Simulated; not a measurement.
# ScF3: normal modes, part 2 of 3

The task, for ScF3: relax the cell and compute the harmonic modes.

DFT PBEsol, scalar-relativistic, plane waves, PAW. Earlier steps stand in the parts before.

## 4. Relaxing cell and atoms

The input, input.yaml:

```yaml
crystal:
  lattice:
    - [2.8376152243, 1.6382979136, 2.3239922761]
    - [-2.8376152243, 1.6382979136, 2.3239922761]
    - [0.0, -3.2765958272, 2.3239922761]
  atoms:
    - { symbol: Sc, position: [0.0, 0.0, 0.0] }
    - { symbol: F, position: [0.5, 0.0003806139, 0.9996193861] }
    - { symbol: F, position: [0.9996193861, 0.5, 0.0003806139] }
    - { symbol: F, position: [0.0003806139, 0.9996193861, 0.5] }
basis:
  ecutwfc: 420
kpoints:
  mp_grid: { grid: [6, 6, 6] }
hamiltonian:
  xc: pbesol
scf:
  occupations: { method: gaussian, width: 0.02 }
output:
  forces: true
  stress: true
  eigenvalues: true
relax:
  adjacent_minimum: "off"
  f_tol: 0.005
  max_steps: 80
  cell: { stress_tol: 0.05 }
```

Launch:

```
$ dft run input.yaml --threads 2 --pin off --max-ram 5120MiB --backend cpu --events-out ev --progress --plain --runs-dir out
```

The program printed:

```text
Warning: RAYON_NUM_THREADS=2 ignored (pool sized by the plan → 2); use --threads N
Engine: dft, x86_64-unknown-linux-gnu
Pseudopotentials: kind: paw
Pseudopotential: Sc, paw, valence charge 11, recommended cutoff 420 eV (normal), Sc.paw
Pseudopotential: F, paw, valence charge 7, recommended cutoff 420 eV (normal), F.paw
Functional definition: PBEsol
  exchange = pbesol_x
  correlation = pbesol_c
Crystal: 4 atoms, lattice volume = 64.823 Å³
Basis set: ecut = 420 eV, 1273 PW (Γ), exchange–correlation on 54×54×54 points (8 copies of the dense FFT grid, shifted against one another)
Bands: 20, of which v1, the nominal top of the filled ones, is band 16 counted from 1 (15 counted from 0)
Symmetry: 6 space group operations
Space group: R32 (ITA 155), of the structure as read, at distance tolerance 4.0e-5 Å
k-points: 32 of 216 (time reversal used)
Non-local potential: Sc, projectors of the file, l = 0: 3, l = 1: 2, l = 2: 3, l = 3: 1
Non-local potential: F, projectors of the file, l = 0: 2, l = 1: 2, l = 2: 1
PAW form: soft (Blöchl's): semilocal exchange-correlation on the pseudo side does not see the compensation charge
PAW frozen core: Sc, regenerated for the run's functional, and the local potential with it (the file was generated under x = pbe(κ = 0.804, μ = 0.2195149727645171), c = pbe(β = 0.06672455060314922))
PAW frozen core: F, regenerated for the run's functional, and the local potential with it (the file was generated under x = pbe(κ = 0.804, μ = 0.2195149727645171), c = pbe(β = 0.06672455060314922))
PAW one-centre angular grid: Sc, 590 points (default); XC on 64 Gauss nodes
PAW one-centre angular grid: F, 110 points (default); XC on 64 Gauss nodes
Initial density: superposition of atomic densities (neutral atoms: chi_scale 0, normalization atom), corrected by the library's trained network
Initial wavefunctions: pseudopotential atomic-orbital guess
Functional: x = pbesol(κ = 0.804, μ = 0.12345679012345678), c = pbesol(β = 0.046)
SCF iter   1: F=—  HF=-4520.211406 eV  |F-HF|=—  |Δ(HF+E_count)|=         —  Δρ=1.27e-2  dr2=6.39e-2  ethr=1.77e-3  ⟨swp⟩=6.0  Hψ=2855  notcnv=0
preconditioner: auto → Resta (q_TF=auto, 2.425 Å⁻¹)  ε∞=3.2  [insulator: Δε(μ)=6.081 eV  Ē_g=17.063 eV  σ=0.020 eV  W_gap=1.00  n_scr=18 (ndim 8)  ℏωp=25.3 eV  f_vac=0.293  D(μ)=0.00/eV (n_scr^D=0)  ε∞_Penn≈3.2]
SCF iter   2: F=—  HF=-4520.194768 eV  |F-HF|=—  |Δ(HF+E_count)|=   1.66e-2  Δρ=3.10e-3  dr2=3.34e-3  ethr=2.00e-4  ⟨swp⟩=2.0  Hψ=1314  notcnv=0
SCF iter   3: F=—  HF=-4520.193914 eV  |F-HF|=—  |Δ(HF+E_count)|=   8.55e-4  Δρ=8.16e-4  dr2=2.70e-4  ethr=1.04e-5  ⟨swp⟩=2.0  Hψ=1071  notcnv=0
SCF iter   4: F=—  HF=-4520.193948 eV  |F-HF|=—  |Δ(HF+E_count)|=   3.40e-5  Δρ=1.69e-4  dr2=1.51e-5  ethr=8.45e-7  ⟨swp⟩=2.0  Hψ=1279  notcnv=0
SCF iter   5: F=—  HF=-4520.193844 eV  |F-HF|=—  |Δ(HF+E_count)|=   1.04e-4  Δρ=3.60e-5  dr2=5.11e-7  ethr=4.71e-8  ⟨swp⟩=2.0  Hψ=1089  notcnv=0
SCF iter   6: F=-4520.193844 eV  HF=-4520.193844 eV  |F-HF|=6.25e-8  |Δ(HF+E_count)|=   3.88e-7  Δρ=7.02e-6  dr2=6.73e-8  ethr=3.13e-10  ⟨swp⟩=5.0  Hψ=2827  notcnv=0
SCF 1 converged in 6 iterations: F = -4520.193844 eV  dr2 = 6.73e-8
relax step   1: F+E_penalty+E_count = -4520.19384432 eV  Δ(F+E_penalty+E_count) = +0.000e0 eV  max|allowed force component| = 2.456e-3 eV/Å  Δτ_max = 0.0000 Å  P = +0.240 GPa  Ω = 64.823 Å³  (6 SCF iters, dr2 threshold 1.00e-7 eV, accepted)
Crystal: 4 atoms, lattice volume = 64.929 Å³
Basis set: ecut = 420 eV, 1309 PW (Γ), exchange–correlation on 54×54×54 points (8 copies of the dense FFT grid, shifted against one another)
Initial density: handed on by an earlier stage of this run
Initial wavefunctions: those handed on with the density
iter 1 solved again at ethr=8.20e-8 eV; its pass at ethr=3.10e-3 eV (dr2=2.62e-5 eV) is discarded
SCF iter   1: F=—  HF=-4520.193711 eV  |F-HF|=—  |Δ(HF+E_count)|=         —  Δρ=1.57e-4  dr2=2.19e-5  ethr=8.20e-8  ⟨swp⟩=2.0  Hψ=3640  notcnv=0
preconditioner: auto → Resta (q_TF=auto, 2.425 Å⁻¹)  ε∞=3.2  [insulator: Δε(μ)=6.275 eV  Ē_g=17.173 eV  σ=0.020 eV  W_gap=1.00  n_scr=18 (ndim 8)  ℏωp=25.2 eV  f_vac=0.297  D(μ)=0.00/eV (n_scr^D=0)  ε∞_Penn≈3.2]
SCF iter   2: F=—  HF=-4520.193602 eV  |F-HF|=—  |Δ(HF+E_count)|=   1.09e-4  Δρ=8.76e-5  dr2=5.27e-6  ethr=6.84e-8  ⟨swp⟩=2.0  Hψ=1034  notcnv=0
SCF iter   3: F=—  HF=-4520.193600 eV  |F-HF|=—  |Δ(HF+E_count)|=   1.37e-6  Δρ=4.75e-5  dr2=1.34e-6  ethr=1.65e-8  ⟨swp⟩=2.1  Hψ=1013  notcnv=0
SCF iter   4: F=-4520.193600 eV  HF=-4520.193600 eV  |F-HF|=2.73e-8  |Δ(HF+E_count)|=   2.28e-7  Δρ=1.12e-5  dr2=1.59e-7  ethr=6.00e-10  ⟨swp⟩=2.6  Hψ=2459  notcnv=0
SCF 2 converged in 4 iterations: F = -4520.193600 eV  dr2 = 1.59e-7
relax step   2: F+E_penalty+E_count = -4520.19359999 eV  Δ(F+E_penalty+E_count) = +2.443e-4 eV  max|allowed force component| = 1.925e-3 eV/Å  Δτ_max = 0.0005 Å  P = +0.070 GPa  Ω = 64.929 Å³  energy of the carried Pulay correction = -3.792e-4 eV  (4 SCF iters, dr2 threshold 1.92e-7 eV, accepted)
Crystal: 4 atoms, lattice volume = 64.975 Å³
iter 1 solved again at ethr=2.36e-8 eV; its pass at ethr=3.10e-3 eV (dr2=7.57e-6 eV) is discarded
SCF iter   1: F=—  HF=-4520.193553 eV  |F-HF|=—  |Δ(HF+E_count)|=         —  Δρ=1.02e-4  dr2=6.35e-6  ethr=2.36e-8  ⟨swp⟩=2.1  Hψ=3639  notcnv=0
preconditioner: auto → Resta (q_TF=auto, 2.425 Å⁻¹)  ε∞=3.2  [insulator: Δε(μ)=6.267 eV  Ē_g=17.165 eV  σ=0.020 eV  W_gap=1.00  n_scr=18 (ndim 8)  ℏωp=25.2 eV  f_vac=0.297  D(μ)=0.00/eV (n_scr^D=0)  ε∞_Penn≈3.2]
SCF iter   2: F=—  HF=-4520.193454 eV  |F-HF|=—  |Δ(HF+E_count)|=   9.85e-5  Δρ=5.58e-5  dr2=1.85e-6  ethr=1.98e-8  ⟨swp⟩=2.0  Hψ=1073  notcnv=0
SCF iter   3: F=—  HF=-4520.193454 eV  |F-HF|=—  |Δ(HF+E_count)|=   6.37e-8  Δρ=3.27e-5  dr2=5.88e-7  ethr=5.77e-9  ⟨swp⟩=2.0  Hψ=1014  notcnv=0
SCF iter   4: F=—  HF=-4520.193454 eV  |F-HF|=—  |Δ(HF+E_count)|=   5.06e-8  Δρ=7.40e-6  dr2=6.28e-8  ethr=1.84e-9  ⟨swp⟩=2.7  Hψ=1059  notcnv=0
SCF iter   5: F=-4520.193454 eV  HF=-4520.193454 eV  |F-HF|=8.73e-9  |Δ(HF+E_count)|=   2.61e-8  Δρ=3.65e-6  dr2=8.04e-9  ethr=5.83e-11  ⟨swp⟩=4.0  Hψ=2085  notcnv=0
SCF 3 converged in 5 iterations: F = -4520.193454 eV  dr2 = 8.04e-9
relax step   3: F+E_penalty+E_count = -4520.19345438 eV  Δ(F+E_penalty+E_count) = +1.456e-4 eV  max|allowed force component| = 1.126e-3 eV/Å  Δτ_max = 0.0007 Å  P = -0.005 GPa  Ω = 64.975 Å³  energy of the carried Pulay correction = -5.450e-4 eV  (5 SCF iters, dr2 threshold 1.87e-8 eV, accepted)
Initial wavefunctions: pseudopotential atomic-orbital guess (no wavefunctions were taken with the density)
iter 1 solved again at ethr=2.16e-7 eV; its pass at ethr=3.10e-3 eV (dr2=6.90e-5 eV) is discarded
SCF iter   1: F=—  HF=-4520.194013 eV  |F-HF|=—  |Δ(HF+E_count)|=         —  Δρ=4.55e-5  dr2=2.23e-7  ethr=2.16e-7  ⟨swp⟩=3.0  Hψ=4323  notcnv=0
preconditioner: auto → Resta (q_TF=auto, 2.425 Å⁻¹)  ε∞=3.2  [insulator: Δε(μ)=6.264 eV  Ē_g=17.163 eV  σ=0.020 eV  W_gap=1.00  n_scr=18 (ndim 8)  ℏωp=25.2 eV  f_vac=0.297  D(μ)=0.00/eV (n_scr^D=0)  ε∞_Penn≈3.2]
SCF iter   2: F=—  HF=-4520.193931 eV  |F-HF|=—  |Δ(HF+E_count)|=   8.18e-5  Δρ=2.39e-5  dr2=1.25e-7  ethr=6.97e-10  ⟨swp⟩=3.0  Hψ=1472  notcnv=0
SCF iter   3: F=—  HF=-4520.193934 eV  |F-HF|=—  |Δ(HF+E_count)|=   3.43e-6  Δρ=1.47e-5  dr2=2.15e-8  ethr=3.91e-10  ⟨swp⟩=2.6  Hψ=986  notcnv=0
SCF iter   4: F=—  HF=-4520.193938 eV  |F-HF|=—  |Δ(HF+E_count)|=   4.05e-6  Δρ=2.38e-6  dr2=1.84e-9  ethr=6.71e-11  ⟨swp⟩=2.3  Hψ=1138  notcnv=0
SCF iter   5: F=—  HF=-4520.193938 eV  |F-HF|=—  |Δ(HF+E_count)|=   7.31e-8  Δρ=8.76e-7  dr2=2.76e-10  ethr=5.76e-12  ⟨swp⟩=2.0  Hψ=967  notcnv=0
SCF iter   6: F=—  HF=-4520.193938 eV  |F-HF|=—  |Δ(HF+E_count)|=  2.70e-10  Δρ=5.23e-7  dr2=6.78e-11  ethr=1.00e-12  ⟨swp⟩=2.0  Hψ=738  notcnv=0
SCF iter   7: F=-4520.193938 eV  HF=-4520.193938 eV  |F-HF|=2.73e-12  |Δ(HF+E_count)|=  9.91e-11  Δρ=1.21e-7  dr2=2.27e-12  ethr=1.00e-12  ⟨swp⟩=4.0  Hψ=2020  notcnv=0
SCF 4 converged in 7 iterations: F = -4520.193938 eV  dr2 = 2.27e-12
relax step   4: F+E_penalty+E_count = -4520.19393831 eV  Δ(F+E_penalty+E_count) = -4.839e-4 eV  max|allowed force component| = 1.126e-3 eV/Å  Δτ_max = 0.0000 Å  P = +0.013 GPa  Ω = 64.975 Å³  stress off target by 2.12e-2 GPa  SCF on the basis re-selected at this cell (its energy is not comparable with the rows above)  (7 SCF iters)
basis re-selected at this cell: Δ(F+E_penalty+E_count) = -4.839e-4 eV, ΔP = +0.018 GPa vs the last step (what re-selecting the basis moved, of the pressure what is left beyond the Pulay correction that the steps carried, after the strain that the cell walked since its last selection, with what the two solves' SCF thresholds leave and, on support functions, any second-order correction that the steps lacked; it is no measure of the basis error at this ecutwfc). This SCF's stress stands 2.12e-2 GPa from its target on what of the cell is left free (relax.cell.stress_tol is 5.00e-2 GPa) and its largest allowed force component is 1.13e-3 eV/Å (relax.f_tol is 5.00e-3 eV/Å): within both
SCF converged after 7 iterations
Free energy (F): -4520.193938 eV
Harris-Foulkes:  -4520.193938 eV  (|F-HF|=2.73e-12)
Internal energy: -4520.193938 eV  (E = F + TS)
E sigma→0 (E₀):  -4520.193938 eV
Fermi energy:    2.792469 eV
--- Per-component energies (eV) ---
  E_band       = -391.519918
  E_kinetic    = 880.267870
  E_local      = -3374.700621  (includes V_loc(G=0)·N_el)
  E_nonlocal   = 299.257363
  E_hartree    = 1273.898882
  E_xc         = -340.061090
  E_vxc        = -433.784898  (∫ρ·V_xc dr)
  E_paw        = -1511.235736  (= ΣΔE_a)
  E_vpaw       = -310.363617  (= ΣTr[D̂ρ^β])
  E_aug_tail   = 0.006215  (compensation charges beyond the density's cutoff)
  E_ewald      = -1747.883174
  E_core_change = 0.256353  (= ΣΔE_core)
  E_smearing   = -0.000000  (= −TS)
  E_closure    = 0.000000  (closes the sum)
  Σ components = -4520.193938   (vs F -4520.193938, Δ=0.00e0)
--- Forces (eV/Å), atoms counted from 1 ---
  atom   1  Sc     0.00000000     0.00000000     0.00000000
  atom   2  F      0.00056314    -0.00097538     0.00000000
  atom   3  F      0.00056314     0.00097538    -0.00000000
  atom   4  F     -0.00112627     0.00000000    -0.00000000
  max |Σ_I F_I| component: 4.34e-19 eV/Å
--- Stress (GPa, compression-positive) ---
        0.021173      -0.000000      -0.000000
       -0.000000       0.021173       0.000000
       -0.000000       0.000000      -0.003596
  P = ⅓ Tr σ = 0.0129 GPa (0.129 kbar)
--- Band table (eV; the first three rows and the last of 32) ---
  k-point 0: bands = ["-46.0650", "-24.8379", "-24.8379", "-24.8378", "-20.2667", "-20.0023", "-20.0023", "-2.0658", "-2.0646", "-2.0646", "-0.9155", "-0.9155", "-0.9134", "-0.8685", "-0.8669", "-0.8669", "5.9249", "5.9249", "5.9250", "7.5838"]
  k-point 1: bands = ["-46.0638", "-24.9559", "-24.8368", "-24.8368", "-20.2109", "-20.0010", "-19.8325", "-2.3477", "-2.0334", "-2.0327", "-1.1416", "-1.0303", "-1.0301", "-0.9445", "-0.8820", "-0.8797", "5.9345", "6.1475", "6.1476", "7.5987"]
  k-point 2: bands = ["-46.0615", "-25.1689", "-24.8346", "-24.8346", "-20.1792", "-19.9984", "-19.4265", "-3.0340", "-1.9404", "-1.9396", "-1.4569", "-1.3057", "-1.3057", "-1.0034", "-0.8795", "-0.8770", "5.9537", "6.5903", "6.5904", "7.6120"]
  k-point 31: bands = ["-46.0512", "-25.2557", "-25.2552", "-25.2552", "-19.2089", "-19.2089", "-19.2089", "-3.4413", "-3.3392", "-3.3392", "-2.5736", "-2.5723", "-2.5723", "-0.3400", "-0.3399", "-0.3399", "7.5200", "7.5200", "7.5210", "10.4015"]
--- Relaxed structure (3 steps of the walk, 3 accepted, 1 SCFs on fresh bases) ---
  F+E_penalty+E_count = -4520.19393831 eV   max|allowed force component| = 1.126e-3 eV/Å   (the final SCF, on the basis selected at the relaxed cell)
  cell:  # Å, volume = 64.9753 Å³
    - [2.8420747219992535, 1.6408726058032996, 2.3221311480009756]
    - [-2.8420747219992535, 1.6408726058032996, 2.3221311480009756]
    - [7.212161225061715e-34, -3.2817452116065997, 2.3221311480009756]
  atoms:
    - { symbol: Sc, position: [2.018586560035297e-21, -7.533467601527467e-21, 5.5148810414921665e-21] }
    - { symbol: F, position: [0.5, 0.00016931866851266353, 0.9998306813314872] }
    - { symbol: F, position: [0.9998306813314873, 0.5, 0.00016931866851260802] }
    - { symbol: F, position: [0.00016931866851266353, 0.9998306813314873, 0.49999999999999994] }
```

It took 6.1 s on 2 threads of Intel Xeon 6975P-C (Granite Rapids), shared host; peak memory 0.42 GiB.

The steps of the relaxation:

| step | E - E(step 1) (eV/cell) | largest force component (eV/Å) | pressure (GPa) | volume (Å³) |
| --- | --- | --- | --- | --- |
| 1 | 0.0000 | 0.0025 | 0.24 | 64.82 |
| 2 | 0.0002 | 0.0019 | 0.07 | 64.93 |
| 3 | 0.0004 | 0.0011 | -0.01 | 64.98 |
| 4 | -0.0001 | 0.0011 | 0.01 | 64.98 |

Step 1 is the start. Step 4 repeats the geometry before it on a plane-wave basis chosen anew for that cell, so its energy need not be comparable with the rows above.

Lengths and angles in the start's conventional setting:

|  | before | after | change |
| --- | --- | --- | --- |
| a (Å) | 5.675 | 5.684 | +0.2 % |
| b (Å) | 5.675 | 5.684 | +0.2 % |
| c (Å) | 6.972 | 6.966 | -0.1 % |
| volume (Å³/atom) | 16.21 | 16.24 | +0.2 % |
| shortest distance (Å) | 2.009 | 2.010 | +0.1 % |
| space group (0.01 Å) | R-3m | Pm-3m | changed |

## 5. Changed: ecutrho_ratio 6, xc_grid 2

The input, input.yaml:

```yaml
crystal:
  lattice:
    - [2.842074722, 1.6408726058, 2.322131148]
    - [-2.842074722, 1.6408726058, 2.322131148]
    - [0.0, -3.2817452116, 2.322131148]
  atoms:
    - { symbol: Sc, position: [0.0, 0.0, 0.0] }
    - { symbol: F, position: [0.5, 0.0001693187, 0.9998306813] }
    - { symbol: F, position: [0.9998306813, 0.5, 0.0001693187] }
    - { symbol: F, position: [0.0001693187, 0.9998306813, 0.5] }
basis:
  ecutwfc: 420
  ecutrho_ratio: 6
  xc_grid: 2
kpoints:
  mp_grid: { grid: [6, 6, 6] }
hamiltonian:
  xc: pbesol
scf:
  occupations: { method: gaussian, width: 0.02 }
output:
  forces: true
  eigenvalues: true
  stress: true
```

Launch:

```
$ dft run input.yaml --threads 2 --pin off --max-ram 5120MiB --backend cpu --events-out ev --progress --plain --runs-dir out
```

The program printed, cut to the lines that bear on the results:

```text
Warning: RAYON_NUM_THREADS=2 ignored (pool sized by the plan → 2); use --threads N
[...]
[... 4 set-up lines as earlier in the session ...]
[...]
Crystal: 4 atoms, lattice volume = 64.975 Å³
[...]
--- Stress (GPa, compression-positive) ---
        0.021037       0.000000       0.000000
        0.000000       0.021037      -0.000000
        0.000000      -0.000000      -0.003733
  P = ⅓ Tr σ = 0.0128 GPa (0.128 kbar)
--- Band table (eV; the first three rows and the last of 32) ---
  k-point 0: bands = ["-46.0655", "-24.8384", "-24.8384", "-24.8383", "-20.2669", "-20.0025", "-20.0025", "-2.0660", "-2.0648", "-2.0648", "-0.9157", "-0.9157", "-0.9136", "-0.8687", "-0.8671", "-0.8671", "5.9244", "5.9244", "5.9246", "7.5834"]
[...]
```

Wall time 1.4 s (2 threads of Intel Xeon 6975P-C (Granite Rapids), shared host); peak memory 0.39 GiB.

| run | ending | energy change | pressure (GPa) | gap (eV) | force (eV/Å) | cycles | time |
| --- | --- | --- | --- | --- | --- | --- | --- |
| step 4 | converged | 0 | 0.0 | 6.26 | 0.00 | - | 6.1 s |
| variant | converged | 0.0 meV/atom | 0.0 | 6.26 | 0.00 | 6 | 1.4 s |

Changing the numerical grids hardly moves the energy: 0.0 meV/atom.

(Part 2 of 3 ends here.)
